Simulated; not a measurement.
# HF on a Si(100) slab cut from the Fd-3m phase: bond length against height over the surface, part 4 of 4

How does the energy of HF on a Si(100) slab cut from the Fd-3m phase (16 atoms of substrate and one adsorbate in a 2 × 2 cell) change over two coordinates at once? A grid of runs gives the map.

DFT PBE, scalar-relativistic, plane waves, PAW. The steps go on from the part before.

## (9) Grid point (1.361 Å, 1.76 Å)

File input.yaml:

```yaml
crystal:
  lattice:
    - [7.7354122308, 0.0, 0.0]
    - [0.0, 7.7354122308, 0.0]
    - [0.0, 0.0, 22.1119220869]
  atoms:
    - { symbol: Si, position: [0.0, 0.25, 0.1808978878] }
    - { symbol: Si, position: [0.0, 0.75, 0.1808978878] }
    - { symbol: Si, position: [0.5, 0.25, 0.1808978878] }
    - { symbol: Si, position: [0.5, 0.75, 0.1808978878] }
    - { symbol: Si, position: [0.0, 0.0, 0.2427396673] }
    - { symbol: Si, position: [0.0, 0.5, 0.2427396673] }
    - { symbol: Si, position: [0.5, 0.0, 0.2427396673] }
    - { symbol: Si, position: [0.5, 0.5, 0.2427396673] }
    - { symbol: Si, position: [0.25, 0.0, 0.3062012269] }
    - { symbol: Si, position: [0.25, 0.5, 0.3062012269] }
    - { symbol: Si, position: [0.75, 0.0, 0.3062012269] }
    - { symbol: Si, position: [0.75, 0.5, 0.3062012269] }
    - { symbol: Si, position: [0.25, 0.25, 0.3668573928] }
    - { symbol: Si, position: [0.25, 0.75, 0.3668573928] }
    - { symbol: Si, position: [0.75, 0.25, 0.3668573928] }
    - { symbol: Si, position: [0.75, 0.75, 0.3668573928] }
    - { symbol: F, position: [0.1620279592, 0.25, 0.4464524634] }
    - { symbol: H, position: [0.3379720408, 0.25, 0.4464524634] }
basis:
  ecutwfc: 420
kpoints:
  mp_grid: { grid: [4, 4, 1] }
hamiltonian:
  xc: pbe
scf:
  occupations: { method: gaussian, width: 0.05 }
output:
  forces: true
  eigenvalues: true
efield:
  axis: 3
  dipole_correction: true
  ramp_width: 0.04
```

Started as:

```console
$ dft run input.yaml --threads 1 --pin off --max-ram 3072MiB --backend cpu --events-out ev --progress --plain --runs-dir out
```

The log of the run (excerpt; [...] marks lines left out):

```text
[...]
SCF converged after 9 iterations
Free energy (F): -10981.662733 eV
[...]
E sigma→0 (E₀):  -10981.656599 eV
Entropy (-TS):   -0.012269 eV (-0.682 meV/atom)
Fermi energy:    -2.416113 eV
Dipole field:    D = 0.001780 V/Å  (p = 0.013015 e·Å, saw-weighted, corrected)
Work function:   Φ+ = 5.2892 eV   Φ− = 5.3285 eV
[...]
  atom   2  Si    -0.14175461     0.00000000     0.09394210
  atom   3  Si    -0.08284400     0.00000000     0.18671423
  atom   4  Si     0.16752326     0.00000000     0.05522919
  atom   5  Si    -0.00574085    -0.12940749    -0.19130097
  atom   6  Si    -0.00574085     0.12940749    -0.19130097
  atom   7  Si    -0.12250574     0.02625734    -0.09610323
  atom   8  Si    -0.12250574    -0.02625734    -0.09610323
[...]
--- Band table (eV; the first three rows and the last of 9) ---
[...]
```

Run time: 18 s. Hardware: 1 thread of AMD EPYC 9R45 (Zen 5), shared host; peak memory 1.3 GiB.

This gives work function 5.29 eV (top face), 5.33 eV (bottom face); dipole along +c 0.013 e·Å per cell.

## (10) The run at (1.361 Å, 2.60 Å)

Edit input.yaml of step 9 so:

```diff
@@ -22,4 +22,4 @@
     - { symbol: Si, position: [0.75, 0.75, 0.3668573928] }
-    - { symbol: F, position: [0.1620279592, 0.25, 0.4464524634] }
-    - { symbol: H, position: [0.3379720408, 0.25, 0.4464524634] }
+    - { symbol: F, position: [0.1620279592, 0.25, 0.4844410199] }
+    - { symbol: H, position: [0.3379720408, 0.25, 0.4844410199] }
 basis:
```

Started as:

```console
$ dft run input.yaml --threads 1 --pin off --max-ram 3072MiB --backend cpu --events-out ev --progress --plain --runs-dir out
```

The log of the run (excerpt; [...] marks lines left out):

```text
[...]
SCF converged after 9 iterations
Free energy (F): -10980.593769 eV
[...]
E sigma→0 (E₀):  -10980.589401 eV
Entropy (-TS):   -0.008737 eV (-0.485 meV/atom)
Fermi energy:    -2.497093 eV
Dipole field:    D = -0.009372 V/Å  (p = -0.068527 e·Å, saw-weighted, corrected)
Work function:   Φ+ = 5.5105 eV   Φ− = 5.3033 eV
[...]
  atom   2  Si    -0.00177971     0.00000000     0.15063688
  atom   3  Si     0.03261035     0.00000000     0.15116170
  atom   4  Si     0.00202606     0.00000000     0.15002499
  atom   5  Si    -0.01249561    -0.06270243    -0.22452583
  atom   6  Si    -0.01249561     0.06270243    -0.22452583
  atom   7  Si    -0.02923717     0.05799398    -0.20471231
  atom   8  Si    -0.02923717    -0.05799398    -0.20471231
[...]
--- Band table (eV; the first three rows and the last of 9) ---
[...]
```

It took 18 s on 1 thread of AMD EPYC 9R45 (Zen 5), shared host; peak memory 1.3 GiB.

Read from this run: work function 5.51 eV (top face), 5.30 eV (bottom face); dipole along +c -0.069 e·Å per cell.

## (11) The run at (1.361 Å, 3.60 Å)

Edit input.yaml of step 10 so:

```diff
@@ -22,4 +22,4 @@
     - { symbol: Si, position: [0.75, 0.75, 0.3668573928] }
-    - { symbol: F, position: [0.1620279592, 0.25, 0.4844410199] }
-    - { symbol: H, position: [0.3379720408, 0.25, 0.4844410199] }
+    - { symbol: F, position: [0.1620279592, 0.25, 0.5296654918] }
+    - { symbol: H, position: [0.3379720408, 0.25, 0.5296654918] }
 basis:
@@ -35,2 +35,6 @@
   eigenvalues: true
+  write_density: true
+  write_potential: true
+  elf: true
+  volumetric_format: npy
 efield:
```

Started as:

```console
$ dft run input.yaml --threads 1 --pin off --max-ram 3072MiB --backend cpu --events-out ev --progress --plain --runs-dir out
```

The log of the run:

```text
[... 37 lines left out ...]
SCF 1 converged in 8 iterations: F = -10980.406630 eV  dr2 = 7.79e-8
WARN: The output density's exchange-correlation potential varies sharply where the density is thin. Do not read a vacuum level from v_tot or v_xc, or from such a field of the output density. On a cell that repeats whose density bears no net charge and no dipole along the vacuum's axis use v_es (v_loc + v_h of the components); under efield.dipole_correction with no amplitude use v_es + v_field, which holds any external_charges[].barrier, or the levels of the report's work_function block, which leave it out; under a non-zero efield.amplitude the vacuum is tilted and has no level; on a cell that repeats and bears such a dipole with no correction it is tilted too, and efield.dipole_correction with no amplitude gives each side of its ramp a level where efield: is served; in a cell that repeats whose density bears a net charge (total_charge, or a fill off its count) it is curved and has none; of a slab under crystal.periodic whose density bears no net charge use v_es, which has a level on each side, short of where the two are joined; of another it falls or rises all the way out and has none; of a slab beside external_charges read slab_vacuum_level instead, which it has where they leave it neutral. The grid or the basis barely resolves most such structure, and the values can differ between equally converged runs; as a rule a tighter scf.convergence.dr2_threshold does not remove it. Where the density itself ripples (under the LDA too) a higher basis.ecutwfc lessens it. The files hold the spikes' plane waves up to the density's cutoff. Files: v_tot_of_output_density and the like, and their columns of v_z.tsv (output.write_potential); v_xc_of_output_density and the like, and their columns of v_comp_z.tsv (output.write_potential_components). Measured: with its Gaussian average of σ = 0.25 Å subtracted twice, the exchange-correlation potential is over 0.1 eV at 1844 of the grid points where the equally averaged density (valence and model cores) is under 1e-3 e/Å³, and 0.725 eV at the most among them, at an averaged density of 8.8e-4 e/Å³. The input density's (outcome.potential() and, of a run that writes arrays, v_tot and v_xc) is over 0.1 eV, so measured, at 1648 points of its own thin density, 0.724 eV at the most. See output.write_potential in the manual, Limitations
SCF converged after 8 iterations
Free energy (F): -10980.406630 eV
Harris-Foulkes:  -10980.406630 eV  (|F-HF|=8.86e-8)
Internal energy: -10980.396669 eV  (E = F + TS)
E sigma→0 (E₀):  -10980.401649 eV
Entropy (-TS):   -0.009961 eV (-0.553 meV/atom)
Fermi energy:    -2.457593 eV
Dipole field:    D = -0.006270 V/Å  (p = -0.045849 e·Å, saw-weighted, corrected)
Work function:   Φ+ = 5.4237 eV   Φ− = 5.2850 eV
Levels:          The Fermi level and band energies are counted from a zero that moves with the ramp; work functions are not
--- Per-component energies (eV) ---
  E_band       = -520.219008
  E_kinetic    = 815.823055
  E_local      = -14000.866067  (includes V_loc(G=0)·N_el)
  E_nonlocal   = 490.280297
  E_hartree    = 6550.660199
  E_xc         = -947.969169
  E_vxc        = -828.406251  (∫ρ·V_xc dr)
  E_paw        = -8397.068478  (= ΣΔE_a)
  E_vpaw       = -97.841249  (= ΣTr[D̂ρ^β])
  E_aug_tail   = 0.001486  (compensation charges beyond the density's cutoff)
  E_efield     = 0.000144  (sawtooth field / dipole correction)
  E_vefield    = -0.526013  (∫n·V_field dr)
  E_ewald      = 4508.741864
  E_smearing   = -0.009961  (= −TS)
  E_closure    = 0.000000  (closes the sum)
  Σ components = -10980.406630   (vs F -10980.406630, Δ=0.00e0)
--- Forces (eV/Å), atoms counted from 1 ---
  atom   1  Si     0.00261221     0.00000000     0.17052975
  atom   2  Si    -0.00057390     0.00000000     0.16345891
  atom   3  Si     0.00088710     0.00000000     0.16682060
  atom   4  Si    -0.00000624     0.00000000     0.16315279
  atom   5  Si    -0.00055878    -0.01776365    -0.23508027
  atom   6  Si    -0.00055878     0.01776365    -0.23508027
  atom   7  Si    -0.00055996     0.00873364    -0.23108368
  atom   8  Si    -0.00055996    -0.00873364    -0.23108368
  atom   9  Si    -0.02806330    -0.00902819     0.08252801
  atom  10  Si    -0.02806330     0.00902819     0.08252801
  atom  11  Si     0.01485489     0.00159172     0.07887218
  atom  12  Si     0.01485489    -0.00159172     0.07887218
  atom  13  Si     0.09520422     0.00000000     0.03787412
  atom  14  Si     0.00427252     0.00000000    -0.00452369
  atom  15  Si    -0.05594018     0.00000000     0.00340234
  atom  16  Si    -0.00464061     0.00000000    -0.00897981
  atom  17  F      5.99139615     0.00000000     0.00093962
  atom  18  H     -6.00448763     0.00000000    -0.08321141
  max |Σ_I F_I| component: 6.93e-5 eV/Å
--- Band table (eV; the first three rows and the last of 9) ---
  k-point 0: bands = ["-25.0278", "-13.2607", "-11.8615", "-11.6649", "-11.5969", "-11.1138", "-10.0208", "-9.8958", "-9.8484", "-9.2603", "-9.1019", "-9.0298", "-8.5129", "-8.3048", "-7.8668", "-7.5301", "-7.5019", "-5.9269", "-5.8970", "-5.3633", "-5.3528", "-4.6561", "-4.4055", "-4.3252", "-4.2100", "-4.0921", "-3.8728", "-3.8401", "-3.7124", "-3.6758", "-3.4247", "-3.4200", "-3.3104", "-3.0253", "-2.4843", "-2.3445", "-2.3351", "-2.0834", "-1.6800", "-1.6606", "-1.1593", "-1.1064", "-0.7076", "-0.5140", "-0.3203", "0.0052", "0.2144", "0.2459", "0.2829", "0.3128", "0.3920", "0.4728", "0.7936", "1.2106"]
  k-point 1: bands = ["-25.0278", "-13.1327", "-12.2225", "-11.5279", "-11.4604", "-10.9716", "-10.4808", "-10.4203", "-9.8763", "-9.4885", "-8.5149", "-8.3963", "-8.3502", "-7.9950", "-7.5117", "-7.4883", "-7.4383", "-5.9290", "-5.8976", "-5.5337", "-5.5180", "-5.2315", "-5.0163", "-4.6270", "-4.4606", "-4.4101", "-4.1208", "-3.5769", "-3.5149", "-3.4073", "-3.3896", "-3.3073", "-3.2595", "-3.2304", "-2.7216", "-2.6246", "-2.6142", "-2.0190", "-1.8423", "-1.8257", "-1.1098", "-1.0325", "-0.4596", "-0.1528", "-0.0847", "0.0626", "0.2932", "0.6924", "0.7671", "0.8037", "1.3545", "1.3984", "1.4214", "1.4284"]
  k-point 2: bands = ["-25.0278", "-12.7633", "-12.7619", "-11.1240", "-11.1219", "-11.0584", "-11.0565", "-10.5515", "-10.5484", "-8.5770", "-8.5706", "-8.5094", "-7.6579", "-7.6556", "-7.6538", "-7.6521", "-6.0544", "-6.0416", "-5.9180", "-5.8979", "-5.4938", "-5.4852", "-5.3911", "-5.3907", "-5.3431", "-5.3423", "-3.8781", "-3.8775", "-3.1344", "-3.1225", "-3.0935", "-3.0918", "-3.0884", "-3.0814", "-2.5626", "-2.5558", "-2.4372", "-2.4344", "-2.4155", "-2.4126", "-1.1295", "-0.6774", "-0.6752", "-0.1555", "-0.1484", "0.3635", "0.3660", "1.0366", "1.1001", "1.5484", "1.5514", "1.5964", "1.6048", "1.9356"]
  k-point 8: bands = ["-25.0278", "-12.2829", "-12.2813", "-12.2776", "-12.2762", "-10.4689", "-10.4652", "-10.4634", "-10.4612", "-8.5156", "-8.2401", "-8.2386", "-8.2358", "-8.2345", "-6.5520", "-6.5470", "-6.5464", "-6.5457", "-5.9238", "-5.8980", "-5.3573", "-5.3569", "-5.3545", "-5.3545", "-5.2842", "-5.2831", "-5.2797", "-5.2738", "-3.0102", "-2.9957", "-2.9879", "-2.9802", "-2.7564", "-2.7451", "-2.7380", "-2.7312", "-1.8637", "-1.8587", "-1.8577", "-1.8564", "-1.5157", "-1.5064", "-1.5060", "-1.5060", "-1.0932", "1.5313", "1.5368", "1.5478", "1.5863", "2.0390", "2.0673", "2.0836", "2.0917", "2.1468"]
```

Run time: 23 s. Hardware: 1 thread of AMD EPYC 9R45 (Zen 5), shared host; peak memory 1.3 GiB.

Read from this run: work function 5.42 eV (top face), 5.29 eV (bottom face); dipole along +c -0.046 e·Å per cell.

Density in a lattice plane of the grid's cell (edges 7.74 and 22.11 Å, at 0.250 of the third edge), which holds Si and F and H.

Ten even steps from ' ' (0.00 e/Å³) to '@' (2.94 e/Å³):
```
                
                
                
                
                
                
                
                
  @@::          
  --..          
                
    ..      ..  
                
                
                
                
..      ..      
                
                
                
```
Columns run along the first of these edges and rows up along the second, over one cell in 8 and 20 even steps from the bottom left corner. Atoms in the plane (fractional): Si at (0.00, 0.18), Si at (0.50, 0.18), Si at (0.25, 0.37), Si at (0.75, 0.37), F at (0.16, 0.53), H at (0.34, 0.53).

ELF in the same plane.

Ten even steps from ' ' (0.00) to '@' (0.98):
```
                
                
                
                
                
                
                
  ..            
..%%**@@++      
  %%++%%    ..  
    ..::  **@@++
..%%@@@@::@@@@@@
..++::++..++::++
  ..--..  ..--..
--..  ..--..  ..
::++..==::==..++
@@@@::@@@@@@::@@
@@**  **@@**  **
::      ::      
                
```
Columns run along the first of these edges and rows up along the second, over one cell in 8 and 20 even steps from the bottom left corner. Atoms in the plane (fractional): Si at (0.00, 0.18), Si at (0.50, 0.18), Si at (0.25, 0.37), Si at (0.75, 0.37), F at (0.16, 0.53), H at (0.34, 0.53).

Both are smooth fields of the valence electrons: close to the nuclei they are not physical.

The highest ELF values outside the cores: 1.00 at H; 0.97 beside Si, off the lines to its neighbours, 1.1 Å from Si; 0.93 on the Si–Si line, 1.1 Å from Si.

## (12) Point (2.830 Å, 1.76 Å)

Edit input.yaml of step 11 so:

```diff
@@ -22,4 +22,4 @@
     - { symbol: Si, position: [0.75, 0.75, 0.3668573928] }
-    - { symbol: F, position: [0.1620279592, 0.25, 0.5296654918] }
-    - { symbol: H, position: [0.3379720408, 0.25, 0.5296654918] }
+    - { symbol: F, position: [0.0670750365, 0.25, 0.4464524634] }
+    - { symbol: H, position: [0.4329249635, 0.25, 0.4464524634] }
 basis:
@@ -35,6 +35,2 @@
   eigenvalues: true
-  write_density: true
-  write_potential: true
-  elf: true
-  volumetric_format: npy
 efield:
```

Started as:

```console
$ dft run input.yaml --threads 1 --pin off --max-ram 3072MiB --backend cpu --events-out ev --progress --plain --runs-dir out
```

The log of the run (excerpt; [...] marks lines left out):

```text
[...]
SCF converged after 10 iterations
Free energy (F): -10981.208284 eV
[...]
E sigma→0 (E₀):  -10981.201229 eV
Entropy (-TS):   -0.014110 eV (-0.784 meV/atom)
Fermi energy:    -2.763519 eV
Dipole field:    D = -0.037948 V/Å  (p = -0.277476 e·Å, saw-weighted, corrected)
Work function:   Φ+ = 6.1882 eV   Φ− = 5.3491 eV
[...]
  atom   2  Si    -0.21927795     0.00000000    -0.00706595
  atom   3  Si    -0.11108297     0.00000000     0.16811053
  atom   4  Si     0.20837171     0.00000000    -0.01566179
  atom   5  Si     0.06568935    -0.05990922    -0.10216692
  atom   6  Si     0.06568935     0.05990922    -0.10216692
  atom   7  Si    -0.08663059     0.03296450    -0.05224140
  atom   8  Si    -0.08663059    -0.03296450    -0.05224140
[...]
--- Band table (eV; the first three rows and the last of 9) ---
[...]
```

Wall time 18 s (1 thread of AMD EPYC 9R45 (Zen 5), shared host); peak memory 1.3 GiB.

Read from this run: work function 6.19 eV (top face), 5.35 eV (bottom face); dipole along +c -0.277 e·Å per cell.

## (13) The map

42 points were computed, and 22 have no value (skipped by design, atoms too close, or no result). Energies in eV, from the lowest computed point:

```
height of the HF axis above the plane of Si13 (Å) ↓, distance F17-H18 (Å) →  0.830  0.930  1.099  1.361  1.675  2.029  2.415  2.830
                                                                       3.60   2.49   2.12   2.64   4.20      –      –      –      –
                                                                       3.00   2.53   2.15   2.64   4.12      –      –      –      –
                                                                       2.60   2.65   2.25   2.69   4.01      –      –      –      –
                                                                       2.08   3.18   2.67   2.85   3.55   4.06      –      –      –
                                                                       1.76   3.97   3.29   3.02   2.94   2.79   2.77   2.99   3.39
                                                                       1.44   6.34   5.22   4.05   2.67   1.57   1.09   1.24   1.78
                                                                       1.12      –      –  10.22   5.82   2.39   0.52   0.04   0.45
                                                                       0.80      –      –      –      –      –   3.71   0.59   0.00
```

The work function of the top face (eV) at each point:

```
height of the HF axis above the plane of Si13 (Å) ↓, distance F17-H18 (Å) →  0.830  0.930  1.099  1.361  1.675  2.029  2.415  2.830
                                                                       3.60   5.26   5.27   5.29   5.42      –      –      –      –
                                                                       3.00   5.17   5.18   5.24   5.51      –      –      –      –
                                                                       2.60   5.01   5.03   5.12   5.51      –      –      –      –
                                                                       2.08   4.60   4.66   4.88   5.40   5.95      –      –      –
                                                                       1.76   4.33   4.45   4.76   5.29   5.74   6.00   6.12   6.19
                                                                       1.44   4.23   4.39   4.73   5.18   5.49   5.63   5.70   5.74
                                                                       1.12      –      –   4.75   5.05   5.20   5.27   5.32   5.35
                                                                       0.80      –      –      –      –      –   4.96   4.99   5.03
```

## (14) Outcome

The summary covers parts 1 to 4.

| quantity | value |
| --- | --- |
| lowest point | (2.830 Å, 0.80 Å) |
| highest computed point (blank points may lie higher) | (1.099 Å, 1.12 Å), 10.22 eV above the lowest |
| work function of the top face (eV) | 4.23 at (0.830 Å, 1.44 Å) to 6.19 at (2.830 Å, 1.76 Å); 5.03 at the lowest point |
| time for all points | 12 min on 1 thread, shared host |

**Reading.** The lowest computed point is at (2.830 Å, 0.80 Å). The highest computed point, (1.099 Å, 1.12 Å), lies 10.22 eV above the lowest. The runs have no spin polarisation; an open-shell atom or a torn bond's fragment regains its moment more than about 2.3 Å from its partners, so points where that holds lie too high, by up to some tenths of an eV; an intact closed-shell molecule is not affected. Spin polarisation is off in the runs that give these values; a magnetic solution could lie lower. Where forces pass 15 eV/Å atoms stand far too close, the PAW spheres overlap strongly and those numbers are rough.
